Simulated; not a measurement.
# Mo2WS6: relaxation, part 3 of 3

This session takes Mo2WS6 and sets out to relax the crystal.

DFT PBE+D3(BJ), scalar-relativistic, plane waves, PAW. The steps go on from the part before.

### 4 The same system, input altered

The input, input.yaml:

```yaml
crystal:
  lattice:
    - [2.7302498843, -1.5763117002, 0.0008273212]
    - [2.7302498843, 1.5763117002, 0.0008273212]
    - [-0.0206946752, 0.0, 27.0714410063]
  atoms:
    - { symbol: Mo, position: [0.3330360187, 0.3330360187, 0.123469388] }
    - { symbol: Mo, position: [0.6666626738, 0.6666626738, 0.3467862203] }
    - { symbol: W, position: [0.3336131975, 0.3336131975, 0.5706933694] }
    - { symbol: S, position: [0.3334641813, 0.3334641813, 0.4045784107] }
    - { symbol: S, position: [0.6662321132, 0.6662321132, 0.0655772252] }
    - { symbol: S, position: [0.6668108586, 0.6668108586, 0.5124702035] }
    - { symbol: S, position: [0.6665074265, 0.6665074265, 0.1812991589] }
    - { symbol: S, position: [0.6670827198, 0.6670827198, 0.6289830458] }
    - { symbol: S, position: [0.3331937407, 0.3331937407, 0.2889869984] }
basis:
  ecutwfc: 420
kpoints:
  mp_grid: { grid: [8, 8, 1] }
hamiltonian:
  xc: pbe
  dispersion: d3bj
scf:
  occupations: { method: gaussian, width: 0.02 }
  max_iter: 80
output:
  forces: true
  eigenvalues: true
  stress: true
magnetization:
  spin_polarized: true
  initial_magnetization: 1
```

The run is started by

```sh
> dft run input.yaml --threads 4 --pin off --max-ram 9216MiB --backend cpu --events-out ev --progress --plain --runs-dir out
```

The program printed, shortened:

```text
Warning: RAYON_NUM_THREADS=4 ignored (pool sized by the plan → 4); use --threads N
[...]
Pseudopotentials: kind: paw
Pseudopotential: Mo, paw, valence charge 14, recommended cutoff 420 eV (normal), Mo.paw
Pseudopotential: W, paw, valence charge 14, recommended cutoff 420 eV (normal), W.paw
Pseudopotential: S, paw, valence charge 6, recommended cutoff 420 eV (normal), S.paw
Functional definition: PBE
[...]
Crystal: 9 atoms, lattice volume = 233.016 Å³
Basis set: ecut = 420 eV, 4495 PW (Γ), exchange–correlation on 48×48×384 points (8 copies of the dense FFT grid, shifted against one another)
[...]
WARN: the starting moments were not kept: the SCF closed with an absolute magnetisation of 3.2e-7 μB, where they sum to 1 μB in size (9 sites). That is at most 0.1 of that sum. Measured as dr2_m measures the in/out step, that magnetisation stands 5.6e-15 eV from none, at or under the [...]
  atom   2  Mo    -0.00003805     0.00000000    -0.00007231
  atom   3  W      0.00012062     0.00000000     0.00170944
  atom   4  S     -0.00031824     0.00000000     0.00128021
  atom   5  S      0.00026577    -0.00000000    -0.00157504
  atom   6  S      0.00029341    -0.00000000     0.00114009
  atom   7  S     -0.00044539    -0.00000000    -0.00048516
  atom   8  S     -0.00017458     0.00000000     0.00103775
[...]
--- Stress (GPa, compression-positive) ---
        0.006644       0.000000      -0.000032
        0.000000       0.006597       0.000000
       -0.000032       0.000000       0.001323
  P = ⅓ Tr σ = 0.0049 GPa (0.049 kbar)
--- Band table (eV; the first three rows and the last of 42) ---
[...]
```

It took 35 s on 4 threads of Intel Xeon at 2.50GHz (Skylake/Cascade Lake), shared host; peak memory 0.82 GiB.

### 5 Can this result be trusted?

The run converged and reported no error, with warnings (seeded moment not kept). Its log warns: «the starting moments were not kept: the SCF closed with an absolute magnetisation of 3.2e-7 μB, where they sum to 1 μB in size (9 sites) ...»

In the input, magnetization.spin_polarized is true; magnetization.initial_magnetization is 1. The risk: unrealistic starting moment. The run ends with a total moment of 0.00 μB. No harm here: the energy lies within 1 meV an atom of the sound run's.

To undo it: delete magnetization.spin_polarized and magnetization.initial_magnetization (the default then holds).

```csv
run,ending,energy change,pressure (GPa),gap (eV),force (eV/Å),cycles,time
step 3,converged,0,0.0,1.11,0.00,-,89 s
altered,converged,0.0 meV/atom,0.0,1.11,0.00,12,35 s
```

With the changed spin polarisation the energy stays within 0.5 meV/atom: no moment survives, so both runs end on the same non-magnetic state.

### 6 What came out

What follows sums up all 3 parts. Changes of volume or cell count from the first structure of part 1.

```
                                                                      quantity                                                                        value
                                                                  relaxed cell  a = 3.153 Å, b = 3.153 Å, c = 27.071 Å, α = 90.00°, β = 90.00°, γ = 120.00°
                                                          space group (0.01 Å)                                                               P3m1 (No. 156)
                                                                        volume                                                                25.89 Å³/atom
step 4, run with spin_polarized true, initial_magnetization 1 (against step 3)                                                     converged, 12 SCF cycles
```

In words: The relaxed volume is 4.9 % smaller than at the start. The shape changed too: the edges of the input's cell moved by -1.0, -1.0, -3.0 %. Spin-orbit coupling is left out, which matters for the bands of W.
